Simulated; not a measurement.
# WHCl2 (doublet): PBE, r2SCAN, PBE0, B3LYP, wB97M-V, B2PLYP, RPA-PBE over vertical spin and charge gaps, def2-SVP, part 2 of 3


**12. PBE0, charge 1, singlet**

Input file in.yaml:

```yaml
crystal:
  periodic: [false, false, false]
  atoms:
    - {symbol: W, position_ang: [0.015777, -0.241163, 0.000000]}
    - {symbol: Cl, position_ang: [-0.033166, 0.651506, -2.047512]}
    - {symbol: Cl, position_ang: [-0.033166, 0.651506, 2.047512]}
    - {symbol: H, position_ang: [-0.544441, -1.845619, 0.000000]}
basis:
  gaussian: {orbitals: def2-SVP}
total_charge: 1
magnetization: {spin_polarized: true, initial_magnetization: 0}
hamiltonian: {xc: {name: PBE0}}
output: {orbitals: {seedname: orbitals}}
```

Run with:

```
> dft run in.yaml --threads 1 --pin off --events-out ev --progress --plain --max-ram 4096MiB --backend cpu
```

The log of the run, shortened:

```text
Functional definition: PBE0
  name "PBE0"
  cite "Adamo & Barone, J. Chem. Phys. 110, 6158 (1999) doi:10.1063/1.478522"
  cite "Perdew, Burke & Ernzerhof, Phys. Rev. Lett. 77, 3865 (1996) doi:10.1103/PhysRevLett.77.3865"
  parent pbe
[...]
688 factors; integrals over basis functions are off by at most 8.5e-4 eV
[...]
mean field -26862.85519911 eV, -987.1917202701 hartree, gradient 3.7e-6 eV, S^2 0.994487; 8 other end points of the search recorded, 0 dependent functions left out
reference -26862.85523504 eV, -987.1917215905 hartree; 24, 24 occupied and 49, 49 virtual orbitals, 688 factors
Total energy: -26862.85523504 eV, -987.1917215905 hartree
```

Wall time 18 s (1 thread of AMD EPYC 7R13, shared host).

From the report: ⟨S²⟩ of the determinant 0.994 (pure singlet: 0.00). The determinant is far from a pure spin state, so its energy mixes those of several spin states (harmless only where they are near-degenerate, as at dissociation).

From charge 0, doublet: +8.240 eV.

**13. PBE0, charge 1, triplet**

Changes to in.yaml since step 12:

```diff
@@ -10,3 +10,3 @@
 total_charge: 1
-magnetization: {spin_polarized: true, initial_magnetization: 0}
+magnetization: {spin_polarized: true, initial_magnetization: 2}
 hamiltonian: {xc: {name: PBE0}}
```

Same command.

The log of the run, shortened:

```text
Functional definition: PBE0
  name "PBE0"
  cite "Adamo & Barone, J. Chem. Phys. 110, 6158 (1999) doi:10.1063/1.478522"
  cite "Perdew, Burke & Ernzerhof, Phys. Rev. Lett. 77, 3865 (1996) doi:10.1103/PhysRevLett.77.3865"
  parent pbe
[...]
688 factors; integrals over basis functions are off by at most 8.5e-4 eV
[...]
mean field -26863.25332202 eV, -987.2063510170 hartree, gradient 8.5e-6 eV, S^2 2.025240; 2 other end points of the search recorded, 0 dependent functions left out
reference -26863.25335816 eV, -987.2063523452 hartree; 25, 23 occupied and 48, 50 virtual orbitals, 688 factors
Total energy: -26863.25335816 eV, -987.2063523452 hartree
```

Run time: 4.8 s. Hardware: 1 thread of AMD EPYC 7R13, shared host.

From the report: ⟨S²⟩ of the determinant 2.025 (pure triplet: 2.00).

From charge 0, doublet: +7.842 eV.

**14. B3LYP, charge 0, doublet**

Changes to in.yaml since step 13:

```diff
@@ -9,5 +9,3 @@
   gaussian: {orbitals: def2-SVP}
-total_charge: 1
-magnetization: {spin_polarized: true, initial_magnetization: 2}
-hamiltonian: {xc: {name: PBE0}}
-output: {orbitals: {seedname: orbitals}}
+magnetization: {spin_polarized: true, initial_magnetization: 1}
+hamiltonian: {xc: {name: B3LYP}}
```

Launched as before.

The log of the run, shortened:

```text
Functional definition: B3LYP
  name "B3LYP"
  cite "Stephens, Devlin, Chabalowski & Frisch, J. Phys. Chem. 98, 11623 (1994) doi:10.1021/j100096a001"
  cite "Becke, Phys. Rev. A 38, 3098 (1988) doi:10.1103/PhysRevA.38.3098"
  cite "Lee, Yang & Parr, Phys. Rev. B 37, 785 (1988) doi:10.1103/PhysRevB.37.785"
  cite "Vosko, Wilk & Nusair, Can. J. Phys. 58, 1200 (1980) doi:10.1139/p80-159"
[...]
688 factors; integrals over basis functions are off by at most 8.5e-4 eV
[...]
mean field -26881.12439925 eV, -987.8631009921 hartree, gradient 3.2e-6 eV, S^2 1.515216; 11 other end points of the search recorded, 0 dependent functions left out
reference -26881.12464720 eV, -987.8631101040 hartree; 25, 24 occupied and 48, 49 virtual orbitals, 688 factors
Total energy: -26881.12464720 eV, -987.8631101040 hartree
```

Run time: 22 s. Hardware: 1 thread of AMD EPYC 7R13, shared host.

From the report: ⟨S²⟩ of the determinant 1.515 (pure doublet: 0.75). The determinant is far from a pure spin state, so its energy mixes those of several spin states (harmless only where they are near-degenerate, as at dissociation).

**15. B3LYP, charge 0, quartet**

Changes to in.yaml since step 14:

```diff
@@ -9,3 +9,3 @@
   gaussian: {orbitals: def2-SVP}
-magnetization: {spin_polarized: true, initial_magnetization: 1}
+magnetization: {spin_polarized: true, initial_magnetization: 3}
 hamiltonian: {xc: {name: B3LYP}}
```

Launched as before.

The log of the run, shortened:

```text
Functional definition: B3LYP
  name "B3LYP"
  cite "Stephens, Devlin, Chabalowski & Frisch, J. Phys. Chem. 98, 11623 (1994) doi:10.1021/j100096a001"
  cite "Becke, Phys. Rev. A 38, 3098 (1988) doi:10.1103/PhysRevA.38.3098"
  cite "Lee, Yang & Parr, Phys. Rev. B 37, 785 (1988) doi:10.1103/PhysRevB.37.785"
  cite "Vosko, Wilk & Nusair, Can. J. Phys. 58, 1200 (1980) doi:10.1139/p80-159"
[...]
688 factors; integrals over basis functions are off by at most 8.5e-4 eV
[...]
mean field -26881.52319186 eV, -987.8777563502 hartree, gradient 1.2e-5 eV, S^2 3.762024; 3 other end points of the search recorded, 0 dependent functions left out
reference -26881.52343964 eV, -987.8777654559 hartree; 26, 23 occupied and 47, 50 virtual orbitals, 688 factors
Total energy: -26881.52343964 eV, -987.8777654559 hartree
```

Wall time 5.5 s (1 thread of AMD EPYC 7R13, shared host).

From the report: ⟨S²⟩ of the determinant 3.762 (pure quartet: 3.75).

From charge 0, doublet: -0.399 eV.

**16. B3LYP, charge 1, singlet**

Changes to in.yaml since step 15:

```diff
@@ -9,3 +9,4 @@
   gaussian: {orbitals: def2-SVP}
-magnetization: {spin_polarized: true, initial_magnetization: 3}
+total_charge: 1
+magnetization: {spin_polarized: true, initial_magnetization: 0}
 hamiltonian: {xc: {name: B3LYP}}
```

Same command.

The log of the run, shortened:

```text
Functional definition: B3LYP
  name "B3LYP"
  cite "Stephens, Devlin, Chabalowski & Frisch, J. Phys. Chem. 98, 11623 (1994) doi:10.1021/j100096a001"
  cite "Becke, Phys. Rev. A 38, 3098 (1988) doi:10.1103/PhysRevA.38.3098"
  cite "Lee, Yang & Parr, Phys. Rev. B 37, 785 (1988) doi:10.1103/PhysRevB.37.785"
  cite "Vosko, Wilk & Nusair, Can. J. Phys. 58, 1200 (1980) doi:10.1139/p80-159"
[...]
688 factors; integrals over basis functions are off by at most 8.5e-4 eV
[...]
mean field -26872.98977630 eV, -987.5641591122 hartree, gradient 5.2e-6 eV, S^2 0.983455; 5 other end points of the search recorded, 0 dependent functions left out
reference -26872.99001851 eV, -987.5641680135 hartree; 24, 24 occupied and 49, 49 virtual orbitals, 688 factors
Total energy: -26872.99001851 eV, -987.5641680135 hartree
```

Run time: 11 s. Hardware: 1 thread of AMD EPYC 7R13, shared host.

From the report: ⟨S²⟩ of the determinant 0.983 (pure singlet: 0.00). The determinant is far from a pure spin state, so its energy mixes those of several spin states (harmless only where they are near-degenerate, as at dissociation).

From charge 0, doublet: +8.135 eV.

**17. B3LYP, charge 1, triplet**

Changes to in.yaml since step 16:

```diff
@@ -10,3 +10,3 @@
 total_charge: 1
-magnetization: {spin_polarized: true, initial_magnetization: 0}
+magnetization: {spin_polarized: true, initial_magnetization: 2}
 hamiltonian: {xc: {name: B3LYP}}
```

The command is unchanged.

The log of the run, shortened:

```text
Functional definition: B3LYP
  name "B3LYP"
  cite "Stephens, Devlin, Chabalowski & Frisch, J. Phys. Chem. 98, 11623 (1994) doi:10.1021/j100096a001"
  cite "Becke, Phys. Rev. A 38, 3098 (1988) doi:10.1103/PhysRevA.38.3098"
  cite "Lee, Yang & Parr, Phys. Rev. B 37, 785 (1988) doi:10.1103/PhysRevB.37.785"
  cite "Vosko, Wilk & Nusair, Can. J. Phys. 58, 1200 (1980) doi:10.1139/p80-159"
[...]
688 factors; integrals over basis functions are off by at most 8.5e-4 eV
[...]
mean field -26873.30457159 eV, -987.5757276260 hartree, gradient 2.5e-5 eV, S^2 2.016641; 2 other end points of the search recorded, 0 dependent functions left out
reference -26873.30481390 eV, -987.5757365306 hartree; 25, 23 occupied and 48, 50 virtual orbitals, 688 factors
Total energy: -26873.30481390 eV, -987.5757365306 hartree
```

Run time: 4.7 s. Hardware: 1 thread of AMD EPYC 7R13, shared host.

From the report: ⟨S²⟩ of the determinant 2.017 (pure triplet: 2.00).

From charge 0, doublet: +7.820 eV.

**18. wB97M-V, charge 0, doublet**

Changes to in.yaml since step 17:

```diff
@@ -9,4 +9,4 @@
   gaussian: {orbitals: def2-SVP}
-total_charge: 1
-magnetization: {spin_polarized: true, initial_magnetization: 2}
-hamiltonian: {xc: {name: B3LYP}}
+magnetization: {spin_polarized: true, initial_magnetization: 1}
+hamiltonian: {xc: {name: wB97M-V}}
+output: {orbitals: {seedname: orbitals}}
```

The command is unchanged.

The log of the run, shortened:

```text
Functional definition: wB97M-V
  name "wB97M-V"
  cite "Mardirossian & Head-Gordon, J. Chem. Phys. 144, 214110 (2016) doi:10.1063/1.4952647"
  cite "Becke, J. Chem. Phys. 107, 8554 (1997) doi:10.1063/1.475007"
  cite "Vydrov & Van Voorhis, J. Chem. Phys. 133, 244103 (2010) doi:10.1063/1.3521275"
  # Of w^i u^j: cxij and so on, Table III.
[...]
  gx(w, u) = 1 - cx + cx01*u + cx10*w
[...]
688 factors; integrals over basis functions are off by at most 8.5e-4 eV
158 factors; integrals over basis functions are off by at most 5.2e-4 eV
[...]
mean field -26875.80716520 eV, -987.6676962446 hartree, gradient 7.1e-6 eV, S^2 1.509157; 11 other end points of the search recorded, 0 dependent functions left out
reference -26875.80722356 eV, -987.6676983896 hartree; 25, 24 occupied and 48, 49 virtual orbitals, 688 factors
Total energy: -26875.80722356 eV, -987.6676983896 hartree
```

Run time: 93 s. Hardware: 1 thread of AMD EPYC 7R13, shared host; peak memory 0.43 GiB.

From the report: ⟨S²⟩ of the determinant 1.509 (pure doublet: 0.75). The determinant is far from a pure spin state, so its energy mixes those of several spin states (harmless only where they are near-degenerate, as at dissociation).

**19. wB97M-V, charge 0, quartet**

Changes to in.yaml since step 18:

```diff
@@ -9,4 +9,4 @@
   gaussian: {orbitals: def2-SVP}
-magnetization: {spin_polarized: true, initial_magnetization: 1}
+magnetization: {spin_polarized: true, initial_magnetization: 3}
 hamiltonian: {xc: {name: wB97M-V}}
-output: {orbitals: {seedname: orbitals}}
+output: {forces: true, orbitals: {seedname: orbitals}}
```

Launched as before.

The log of the run:

```text
Functional definition: wB97M-V
  name "wB97M-V"
  cite "Mardirossian & Head-Gordon, J. Chem. Phys. 144, 214110 (2016) doi:10.1063/1.4952647"
  cite "Becke, J. Chem. Phys. 107, 8554 (1997) doi:10.1063/1.475007"
  cite "Vydrov & Van Voorhis, J. Chem. Phys. 133, 244103 (2010) doi:10.1063/1.3521275"
  # Of w^i u^j: cxij and so on, Table III.
  parameter omega = 0.3/bohr
  parameter cx = 0.15
  parameter cx01 = 1.007
  parameter cx10 = 0.259
  parameter css00 = 0.443
  parameter css04 = -1.437
  parameter css10 = -4.535
  parameter css20 = -3.390
  parameter css43 = 4.278
  parameter cos00 = 1.000
  parameter cos10 = 1.358
  parameter cos20 = 2.924
  parameter cos21 = -8.812
  parameter cos60 = -1.390
  parameter cos61 = 9.142
  parameter b = 6.0
  parameter c = 0.01
  gx(w, u) = 1 - cx + cx01*u + cx10*w
  gss(w, u) = css00 + css04*u^4 + css10*w + css20*w^2 + css43*w^4*u^3
  gos(w, u) = cos00 + cos10*w + (cos20 + cos21*u)*w^2 + (cos60 + cos61*u)*w^6
  exchange = spin_sum(e_x_unif_sr(omega)*gx(b97_w, b97_u_x)) + cx*exact_x_sr(omega) + exact_x_lr(omega)
  correlation = spin_sum(e_c_pw_mod_same_spin*gss(b97_w, b97_u_same))
      + integral(e_c_pw_mod_opposite_spin*gos(b97_w_opposite, b97_u_opposite)) + vv10(b, c)
688 factors; integrals over basis functions are off by at most 8.5e-4 eV
158 factors; integrals over basis functions are off by at most 5.2e-4 eV
mean field evaluation 1: about -26875.3256 eV, gradient 1.0e1 eV
mean field evaluation 2: about -26875.6931 eV, gradient 9.6e0 eV
mean field evaluation 4: about -26876.2157 eV, gradient 7.6e-1 eV
mean field evaluation 8: about -26876.3073 eV, gradient 2.5e-1 eV
mean field evaluation 16: about -26876.3254 eV, gradient 1.6e-2 eV
mean field evaluation 32: about -26876.3254 eV, gradient 3.3e-5 eV
mean field -26876.32539746 eV, -987.6867409291 hartree, gradient 8.8e-6 eV, S^2 3.762854; 4 other end points of the search recorded, 0 dependent functions left out
the calculation of the forces begins
reference -26876.32545587 eV, -987.6867430756 hartree; 26, 23 occupied and 47, 50 virtual orbitals, 688 factors
Total energy: -26876.32545587 eV, -987.6867430756 hartree
Atom 0 at     0.015777    -0.241163     0.000000 Å, force    -0.038309    -0.726288     0.000000 eV/Å
Atom 1 at    -0.033166     0.651506    -2.047512 Å, force     0.019599     0.433518    -0.832513 eV/Å
Atom 2 at    -0.033166     0.651506     2.047512 Å, force     0.019599     0.433518     0.832513 eV/Å
Atom 3 at    -0.544441    -1.845619     0.000000 Å, force    -0.000890    -0.140748     0.000000 eV/Å
Dipole moment:     0.127834    -0.044985     0.000000 e Å
```

Wall time 30 s (1 thread of AMD EPYC 7R13, shared host); peak memory 0.41 GiB.

From the report: ⟨S²⟩ of the determinant 3.763 (pure quartet: 3.75).

From charge 0, doublet: -0.518 eV.

**20. wB97M-V, charge 1, singlet**

Changes to in.yaml since step 19:

```diff
@@ -9,4 +9,5 @@
   gaussian: {orbitals: def2-SVP}
-magnetization: {spin_polarized: true, initial_magnetization: 3}
+total_charge: 1
+magnetization: {spin_polarized: true, initial_magnetization: 0}
 hamiltonian: {xc: {name: wB97M-V}}
-output: {forces: true, orbitals: {seedname: orbitals}}
+output: {orbitals: {seedname: orbitals}}
```

The command is unchanged.

The log of the run, shortened:

```text
Functional definition: wB97M-V
  name "wB97M-V"
  cite "Mardirossian & Head-Gordon, J. Chem. Phys. 144, 214110 (2016) doi:10.1063/1.4952647"
  cite "Becke, J. Chem. Phys. 107, 8554 (1997) doi:10.1063/1.475007"
  cite "Vydrov & Van Voorhis, J. Chem. Phys. 133, 244103 (2010) doi:10.1063/1.3521275"
  # Of w^i u^j: cxij and so on, Table III.
[...]
  gx(w, u) = 1 - cx + cx01*u + cx10*w
[...]
688 factors; integrals over basis functions are off by at most 8.5e-4 eV
158 factors; integrals over basis functions are off by at most 5.2e-4 eV
[...]
mean field -26867.51438347 eV, -987.3629421371 hartree, gradient 5.5e-6 eV, S^2 0.979960; 7 other end points of the search recorded, 0 dependent functions left out
reference -26867.51444079 eV, -987.3629442438 hartree; 24, 24 occupied and 49, 49 virtual orbitals, 688 factors
Total energy: -26867.51444079 eV, -987.3629442438 hartree
```

Wall time 87 s (1 thread of AMD EPYC 7R13, shared host); peak memory 0.44 GiB.

From the report: ⟨S²⟩ of the determinant 0.980 (pure singlet: 0.00). The determinant is far from a pure spin state, so its energy mixes those of several spin states (harmless only where they are near-degenerate, as at dissociation).

From charge 0, doublet: +8.293 eV.

**21. wB97M-V, charge 1, triplet**

Changes to in.yaml since step 20:

```diff
@@ -10,3 +10,3 @@
 total_charge: 1
-magnetization: {spin_polarized: true, initial_magnetization: 0}
+magnetization: {spin_polarized: true, initial_magnetization: 2}
 hamiltonian: {xc: {name: wB97M-V}}
```

Same command.

The log of the run, shortened:

```text
Functional definition: wB97M-V
  name "wB97M-V"
  cite "Mardirossian & Head-Gordon, J. Chem. Phys. 144, 214110 (2016) doi:10.1063/1.4952647"
  cite "Becke, J. Chem. Phys. 107, 8554 (1997) doi:10.1063/1.475007"
  cite "Vydrov & Van Voorhis, J. Chem. Phys. 133, 244103 (2010) doi:10.1063/1.3521275"
  # Of w^i u^j: cxij and so on, Table III.
[...]
  gx(w, u) = 1 - cx + cx01*u + cx10*w
[...]
688 factors; integrals over basis functions are off by at most 8.5e-4 eV
158 factors; integrals over basis functions are off by at most 5.2e-4 eV
[...]
mean field -26867.90172395 eV, -987.3771766374 hartree, gradient 7.0e-6 eV, S^2 2.015822; 2 other end points of the search recorded, 0 dependent functions left out
reference -26867.90178120 eV, -987.3771787410 hartree; 25, 23 occupied and 48, 50 virtual orbitals, 688 factors
Total energy: -26867.90178120 eV, -987.3771787410 hartree
```

It took 22 s on 1 thread of AMD EPYC 7R13, shared host; peak memory 0.41 GiB.

From the report: ⟨S²⟩ of the determinant 2.016 (pure triplet: 2.00).

From charge 0, doublet: +7.905 eV.

[end of part 2 of 3]
